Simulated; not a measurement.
# TiCo3: a sublattice displacement scan, part 2 of 2

This session takes TiCo3 and sets out to measure how stiffly every Ti atom is held.

DFT r2SCAN, scalar-relativistic, plane waves, PAW. Earlier steps stand in the parts before.

**6. At x = -0.250 Å**

input.yaml reads:

```yaml
crystal:
  lattice:
    - [3.5872013979, 0.0, 0.0]
    - [0.0, 3.5872013979, 0.0]
    - [0.0, 0.0, 3.5872013979]
  atoms:
    - { symbol: Ti, position: [0.0696922119, 0.0, 0.0], spin: -0.7 }
    - { symbol: Co, position: [0.0, 0.5, 0.5], spin: 1.46 }
    - { symbol: Co, position: [0.5, 0.0, 0.5], spin: 1.46 }
    - { symbol: Co, position: [0.5, 0.5, 0.0], spin: 1.46 }
basis:
  ecutwfc: 500
kpoints:
  mp_grid: { grid: [14, 14, 14] }
hamiltonian:
  xc: r2scan
scf:
  occupations: { method: gaussian, width: 0.15 }
output:
  forces: true
  stress: true
  eigenvalues: true
  populations: true
magnetization:
  spin_polarized: true
```

Run with:

```sh
$ dft run input.yaml --threads 1 --pin off --max-ram 2560MiB --backend cpu --events-out ev --progress --plain --runs-dir out
```

Standard output:

```text
Warning: RAYON_NUM_THREADS=1 ignored (pool sized by the plan → 1); use --threads N
Engine: dft, x86_64-unknown-linux-gnu
Pseudopotentials: kind: paw
Pseudopotential: Ti, paw, valence charge 12, recommended cutoff 500 eV (meta_gga), Ti.paw
Pseudopotential: Co, paw, valence charge 17, recommended cutoff 500 eV (meta_gga), Co.paw
Functional definition: r2SCAN
  parameter k0 = 0.174
  parameter k1 = 0.065
  parameter a1 = 4.9479
  exchange = r2scan_x(k0 = k0, k1 = k1, a1 = a1)
  correlation = r2scan_c
Crystal: 4 atoms, lattice volume = 46.160 Å³
Basis set: ecut = 500 eV, 1189 PW (Γ), exchange–correlation on 108×108×108 points (64 copies of the dense FFT grid, shifted against one another)
Bands: 41, of which v1, the nominal top of the filled ones, is band 32 counted from 1 (31 counted from 0)
Symmetry: 8 space group operations
Space group: P4mm (ITA 99), of the structure as read, at distance tolerance 3.6e-5 Å
Magnetic group: BNS 99.163 (UNI 823), of the structure as read, at distance tolerance 3.6e-5 Å
k-points: 288 of 2744 (time reversal used)
Non-local potential: Ti, projectors of the file, l = 0: 3, l = 1: 2, l = 2: 3, l = 3: 1
Non-local potential: Co, projectors of the file, l = 0: 3, l = 1: 2, l = 2: 3, l = 3: 1
PAW form: soft (Blöchl's): semilocal exchange-correlation on the pseudo side does not see the compensation charge
PAW frozen core: Ti, regenerated for the run's functional (the file was generated under x = pbe(κ = 0.804, μ = 0.2195149727645171), c = pbe(β = 0.06672455060314922))
PAW frozen core: Co, regenerated for the run's functional (the file was generated under x = pbe(κ = 0.804, μ = 0.2195149727645171), c = pbe(β = 0.06672455060314922))
PAW one-centre angular grid: Ti, 590 points (default); XC on 160 Gauss nodes
PAW one-centre angular grid: Co, 590 points (default); XC on 160 Gauss nodes
Initial density: superposition of atomic densities (chi_scale 0.1, normalization cell)
Starting moments: Σ|m| = 5.08 μB on 4 of 4 sites
Initial wavefunctions: pseudopotential atomic-orbital guess
Functional: x = r2scan, c = r2scan; τ floored in thin density (d = 2e-4 eV/Å³)
SCF iter   1: F=—  HF=-17897.438535 eV  |F-HF|=—  |Δ(HF+E_count)|=         —  Δρ=6.33e-2 (↑4.27e-2 ↓6.33e-2)  dr2=3.20e0  dr2_τ=3.02e-2  dr2_m=8.96e-2  M=3.088 μB ∫|m|=4.696 μB  β_m=1.00  ethr=3.10e-3  ⟨swp⟩=5.2  Hψ=72225  notcnv=0
Mixer restart at iter 1: flushing history
preconditioner: auto → Kerker (q_TF=auto, 2.873 Å⁻¹)  [metal: Δε(μ)=0.003 eV  Ē_g=6.309 eV  σ=0.150 eV  W_gap=0.01  n_scr=18 (ndim 8)  ℏωp=30.4 eV  f_vac=0.000  D(μ)=3.97/eV (n_scr^D=56)]
spin=Collinear: Kerker preconditioning applied to the charge; magnetization (m = ρ↑ − ρ↓) channel mixes plain (no charge-response kernel on spin).
SCF iter   2: F=—  HF=-17896.814414 eV  |F-HF|=—  |Δ(HF+E_count)|=   6.24e-1  Δρ=2.48e-2 (↑2.04e-2 ↓2.48e-2)  dr2=8.77e-1  dr2_τ=2.00e-2  dr2_m=2.34e-2  M=2.950 μB ∫|m|=4.923 μB  β_m=1.00  ethr=3.10e-3  ⟨swp⟩=2.6  Hψ=41181  notcnv=0  defer=877  κ⁻¹=1.0e0(r=1)
SCF iter   3: F=—  HF=-17897.817873 eV  |F-HF|=—  |Δ(HF+E_count)|=    1.00e0  Δρ=1.72e-2 (↑1.70e-2 ↓1.72e-2)  dr2=5.85e-1  dr2_τ=1.90e-3  dr2_m=2.39e-3  M=2.914 μB ∫|m|=5.009 μB  β_m=1.00  ethr=1.39e-3  ⟨swp⟩=2.0  Hψ=28986  notcnv=0  defer=879  κ⁻¹=3.5e-2(r=2)
SCF iter   4: F=—  HF=-17899.088881 eV  |F-HF|=—  |Δ(HF+E_count)|=    1.27e0  Δρ=1.10e-2 (↑9.22e-3 ↓1.10e-2)  dr2=2.29e-1  dr2_τ=5.46e-4  dr2_m=1.84e-3  M=2.840 μB ∫|m|=5.026 μB  β_m=1.00  ethr=9.29e-4  ⟨swp⟩=2.4  Hψ=38498  notcnv=0  defer=879  κ⁻¹=1.3e-2(r=3)
SCF iter   5: F=—  HF=-17899.405025 eV  |F-HF|=—  |Δ(HF+E_count)|=         —  Δρ=6.29e-3 (↑6.23e-3 ↓6.29e-3)  dr2=6.40e-2  dr2_τ=7.46e-4  dr2_m=3.37e-3  M=2.778 μB ∫|m|=5.006 μB  β_m=1.00  ethr=3.64e-4  ⟨swp⟩=2.1  Hψ=39712  notcnv=0  defer=905
Mixer restart at iter 5: flushing history
SCF iter   6: F=—  HF=-17899.404299 eV  |F-HF|=—  |Δ(HF+E_count)|=   7.26e-4  Δρ=4.73e-3 (↑4.73e-3 ↓4.67e-3)  dr2=4.20e-2  dr2_τ=3.34e-4  dr2_m=5.14e-4  M=2.775 μB ∫|m|=5.030 μB  β_m=1.00  ethr=1.02e-4  ⟨swp⟩=1.8  Hψ=24849  notcnv=0  defer=905  κ⁻¹=1.0e0(r=1)
SCF iter   7: F=—  HF=-17899.408792 eV  |F-HF|=—  |Δ(HF+E_count)|=   4.49e-3  Δρ=2.27e-3 (↑2.27e-3 ↓2.27e-3)  dr2=6.29e-3  dr2_τ=7.11e-5  dr2_m=3.96e-5  M=2.775 μB ∫|m|=5.083 μB  β_m=1.00  ethr=6.67e-5  ⟨swp⟩=2.0  Hψ=37683  notcnv=0  defer=905  κ⁻¹=3.3e-2(r=2)
SCF iter   8: F=—  HF=-17899.411764 eV  |F-HF|=—  |Δ(HF+E_count)|=   2.97e-3  Δρ=2.22e-3 (↑2.10e-3 ↓2.22e-3)  dr2=5.87e-3  dr2_τ=7.87e-5  dr2_m=2.31e-5  M=2.778 μB ∫|m|=5.086 μB  β_m=1.00  ethr=9.98e-6  ⟨swp⟩=1.0  Hψ=23656  notcnv=0  defer=905  κ⁻¹=2.4e-3(r=3)
[... 4 lines left out ...]
SCF iter  13: F=—  HF=-17899.415892 eV  |F-HF|=—  |Δ(HF+E_count)|=   5.79e-5  Δρ=1.95e-4 (↑1.34e-4 ↓1.95e-4)  dr2=1.82e-5  dr2_τ=2.40e-7  dr2_m=1.31e-6  M=2.786 μB ∫|m|=5.086 μB  β_m=1.00  ethr=5.67e-8  ⟨swp⟩=2.0  Hψ=34281  notcnv=0  defer=905  κ⁻¹=3.3e-5(r=8)
SCF iter  14: F=—  HF=-17899.415937 eV  |F-HF|=—  |Δ(HF+E_count)|=   4.46e-5  Δρ=1.58e-4 (↑9.40e-5 ↓1.58e-4)  dr2=1.13e-5  dr2_τ=1.14e-7  dr2_m=8.94e-7  M=2.786 μB ∫|m|=5.086 μB  β_m=1.00  ethr=2.89e-8  ⟨swp⟩=2.0  Hψ=39954  notcnv=0  defer=905  κ⁻¹=6.7e-6(r=8)
SCF iter  15: F=—  HF=-17899.415958 eV  |F-HF|=—  |Δ(HF+E_count)|=   2.13e-5  Δρ=1.11e-4 (↑6.90e-5 ↓1.11e-4)  dr2=4.86e-6  dr2_τ=6.73e-8  dr2_m=4.47e-7  M=2.786 μB ∫|m|=5.087 μB  β_m=1.00  ethr=1.79e-8  ⟨swp⟩=2.0  Hψ=41646  notcnv=0  defer=905  κ⁻¹=2.0e-5(r=8)
SCF iter  16: F=—  HF=-17899.415973 eV  |F-HF|=—  |Δ(HF+E_count)|=   1.50e-5  Δρ=7.41e-5 (↑4.78e-5 ↓7.41e-5)  dr2=2.43e-6  dr2_τ=2.64e-8  dr2_m=2.90e-7  M=2.787 μB ∫|m|=5.087 μB  β_m=1.00  ethr=7.72e-9  ⟨swp⟩=2.0  Hψ=42050  notcnv=0  defer=905  κ⁻¹=1.8e-5(r=8)
SCF iter  17: F=—  HF=-17899.415981 eV  |F-HF|=—  |Δ(HF+E_count)|=   7.59e-6  Δρ=4.57e-5 (↑3.43e-5 ↓4.57e-5)  dr2=1.16e-6  dr2_τ=1.37e-8  dr2_m=1.02e-7  M=2.787 μB ∫|m|=5.086 μB  β_m=1.00  ethr=3.86e-9  ⟨swp⟩=2.1  Hψ=41893  notcnv=0  defer=905  κ⁻¹=1.5e-4(r=8)
SCF iter  18: F=—  HF=-17899.415984 eV  |F-HF|=—  |Δ(HF+E_count)|=   2.86e-6  Δρ=2.29e-5 (↑1.74e-5 ↓2.29e-5)  dr2=2.57e-7  dr2_τ=5.63e-9  dr2_m=1.15e-8  M=2.787 μB ∫|m|=5.086 μB  β_m=1.00  ethr=1.84e-9  ⟨swp⟩=2.1  Hψ=42080  notcnv=0  defer=905  κ⁻¹=8.0e-5(r=8)
SCF iter  19: F=—  HF=-17899.415985 eV  |F-HF|=—  |Δ(HF+E_count)|=   1.18e-6  Δρ=1.01e-5 (↑8.72e-6 ↓1.01e-5)  dr2=4.15e-8  dr2_τ=1.98e-9  dr2_m=1.97e-9  M=2.787 μB ∫|m|=5.086 μB  β_m=1.00  ethr=4.08e-10  ⟨swp⟩=2.2  Hψ=42306  notcnv=0  defer=905  κ⁻¹=4.8e-5(r=8)
SCF iter  20: F=—  HF=-17899.415985 eV  |F-HF|=—  |Δ(HF+E_count)|=   9.12e-8  Δρ=5.88e-6 (↑4.93e-6 ↓5.88e-6)  dr2=2.01e-8  dr2_τ=4.10e-10  dr2_m=1.25e-9  M=2.787 μB ∫|m|=5.085 μB  β_m=1.00  ethr=6.59e-11  ⟨swp⟩=2.1  Hψ=42142  notcnv=0  defer=905  κ⁻¹=1.6e-4(r=8)
SCF iter  21: F=—  HF=-17899.415985 eV  |F-HF|=—  |Δ(HF+E_count)|=   6.80e-8  Δρ=4.15e-6 (↑2.61e-6 ↓4.15e-6)  dr2=5.83e-9  dr2_τ=1.20e-10  dr2_m=8.64e-10  M=2.787 μB ∫|m|=5.085 μB  β_m=1.00  ethr=3.19e-11  ⟨swp⟩=2.1  Hψ=42098  notcnv=0  defer=905  κ⁻¹=3.5e-5(r=8)
SCF iter  22: F=-17899.415985 eV  HF=-17899.415985 eV  |F-HF|=2.45e-8  |Δ(HF+E_count)|=   3.17e-8  Δρ=6.24e-6 (↑3.99e-6 ↓6.24e-6)  dr2=3.89e-8  dr2_τ=1.73e-10  dr2_m=6.94e-10  M=2.787 μB ∫|m|=5.085 μB  ethr=9.26e-12  ⟨swp⟩=7.6  Hψ=82735  notcnv=0
SCF 1 converged in 22 iterations: F = -17899.415985 eV  dr2 = 3.89e-8
this state was not tested for a lower state beside it, because the mixer in use, unlike msr1, does not test its closes by its own steps (another_mixer; see scf.mixing.algorithm and scf.lower_state_search)
SCF converged after 22 iterations
Magnetization: 2.7867 μB (32.8934 up, 30.1066 down)
Absolute magnetization: 5.0883 μB (∫|ρ↑−ρ↓|, with the PAW one-centre terms)
Spin contamination: 0.4394 ħ² per cell (⟨S²⟩ above its minimum at these occupations)
Per-site moments (μB) at R_I (Å): [(-0.5635175000181519, 0.9761275908621508), (1.4445823830984033, 1.046320453998993), (1.2299248239978142, 0.9761275908621508), (1.2299248239978122, 0.9761275908621508)]
Free energy (F): -17899.415985 eV
Harris-Foulkes:  -17899.415985 eV  (|F-HF|=2.45e-8)
Internal energy: -17899.377095 eV  (E = F + TS)
E sigma→0 (E₀):  -17899.396540 eV
Entropy (-TS):   -0.038890 eV (-9.722 meV/atom)
Fermi energy:    18.312199 eV
--- Per-component energies (eV) ---
  E_band       = -932.889749
  E_kinetic    = 1646.611077
  E_local      = -9586.666418  (includes V_loc(G=0)·N_el)
  E_nonlocal   = 1375.608268
  E_hartree    = 4057.068604
  E_xc         = -568.843091
  E_vxc        = -827.486578  (∫ρ·V_xc dr)
  E_paw        = -5631.048853  (= ΣΔE_a)
  E_vpaw       = -1708.901918  (= ΣTr[D̂ρ^β])
  E_aug_tail   = 0.000190  (compensation charges beyond the density's cutoff)
  E_vtau       = 53.820721  (kinetic-family band-sum trace: ∫τ·v_τ [+ j·A + Jᵃ·Aᵃ] dr)
  E_ewald      = -9190.967797
  E_core_change = -1.139076  (= ΣΔE_core)
  E_smearing   = -0.038890  (= −TS)
  E_closure    = -0.000000  (closes the sum)
  Σ components = -17899.415985   (vs F -17899.415985, Δ=0.00e0)
--- Forces (eV/Å), atoms counted from 1 ---
  atom   1  Ti    -2.32444750     0.00000000     0.00000000
  atom   2  Co    -0.12903303     0.00000000     0.00000000
  atom   3  Co     1.22678012    -0.00000000     0.00000000
  atom   4  Co     1.22678012    -0.00000000     0.00000000
  max |Σ_I F_I| component: 7.97e-5 eV/Å
--- Stress (GPa, compression-positive) ---
        0.365885      -0.000000       0.000000
       -0.000000       3.861557       0.000000
        0.000000       0.000000       3.861557
  P = ⅓ Tr σ = 2.6963 GPa (26.963 kbar)
--- Band table (eV; the first three rows and the last of 576) ---
  k-point 0 ↑: bands = ["-81.5380", "-81.2037", "-81.1772", "-43.4642", "-43.3200", "-43.3200", "-43.0563", "-43.0563", "-43.0521", "-43.0401", "-42.9225", "-42.9225", "-40.3247", "-15.5581", "-15.5581", "-15.5466", "9.6657", "12.9872", "13.0787", "13.2408", "13.8263", "13.8807", "13.8807", "15.9677", "15.9695", "15.9695", "16.5247", "16.7070", "17.0988", "17.6029", "17.6029", "17.7181", "19.7325", "20.2449", "21.2227", "21.2227", "21.6384", "21.7499", "21.7499", "22.2007", "29.1614"]
  k-point 1 ↑: bands = ["-81.5380", "-81.2034", "-81.1776", "-43.4637", "-43.3198", "-43.3195", "-43.0557", "-43.0550", "-43.0521", "-43.0405", "-42.9244", "-42.9239", "-40.3240", "-15.5613", "-15.5582", "-15.5466", "9.7364", "13.0163", "13.1131", "13.2665", "13.8412", "13.9116", "13.9124", "15.9371", "15.9854", "15.9881", "16.5199", "16.6901", "17.0717", "17.4979", "17.6022", "17.6204", "19.6885", "20.0717", "20.9416", "21.2132", "21.4519", "21.5821", "22.2014", "22.5214", "29.1625"]
  k-point 2 ↑: bands = ["-81.5379", "-81.2024", "-81.1786", "-43.4623", "-43.3195", "-43.3182", "-43.0542", "-43.0521", "-43.0513", "-43.0414", "-42.9298", "-42.9279", "-40.3220", "-15.5702", "-15.5585", "-15.5466", "9.9462", "13.0920", "13.2145", "13.3445", "13.8918", "14.0001", "14.0028", "15.8649", "16.0233", "16.0297", "16.4931", "16.6534", "16.9889", "17.2229", "17.3554", "17.6031", "19.3009", "19.8375", "20.5500", "20.9529", "21.2719", "21.5992", "22.8959", "23.0699", "29.1256"]
  k-point 287 ↓: bands = ["-79.2216", "-79.2216", "-79.2183", "-41.3064", "-41.1898", "-41.1810", "-41.1810", "-41.0365", "-41.0053", "-41.0053", "-40.9807", "-40.9446", "-40.9255", "-16.3659", "-16.3659", "-16.3529", "13.4946", "13.6005", "13.6005", "14.3155", "17.0175", "17.0528", "17.0528", "17.2440", "17.2846", "17.3116", "17.4384", "17.4384", "17.7681", "18.1726", "18.1726", "18.3745", "19.4759", "19.4759", "19.5691", "20.7035", "20.7035", "20.7833", "20.9081", "21.2486", "26.4360"]
--- Löwdin populations: 4 sites ---
  site symbol       q [e]    m [muB]
     0     Ti     11.8896    -0.8572
     1     Co     16.7367     1.4437
     2     Co     16.7886     1.2276
     3     Co     16.7886     1.2276
  spilling = 0.012642 (of n_electrons = 63.000000)
Error: SIGTERM received: cancelled ahead of the end of the searches for a lower state and the checks behind the self-consistent cycle: the result that stood is reported, with what was made of it, and may lie above the state on which the run would have ended. A resume of <dir> goes on from the state saved last, or from a result that was left at `state.next`, and makes the searches and checks that nothing else bars: give the resume the same folder of runs
Name the folder of runs with --runs-dir
```

Run time: 4.6 min. Hardware: 1 thread of Intel Xeon 6975P-C (Granite Rapids), shared host.

The SCF converged, but the job hit its time limit in the analysis after it, so its record is incomplete and it isn't used below.

**7. Results of the scan**

```
       point  energy above the reference (meV/cell)  pressure (GPa)  largest force (eV/Å)
x = -0.500 Å                                 1126.9            11.4                  4.30
 x = 0.375 Å                                  653.2             6.3                  3.33
```

**8. What came out**

The summary covers parts 1 to 2.

| quantity | value |
| --- | --- |
| points finished | 2 |
| costliest of them | 1126.9 meV/cell at x = -0.500 Å |

These few points are not enough to trace the curve. Other magnetic orders or occupations could lie lower; they were not searched in full.
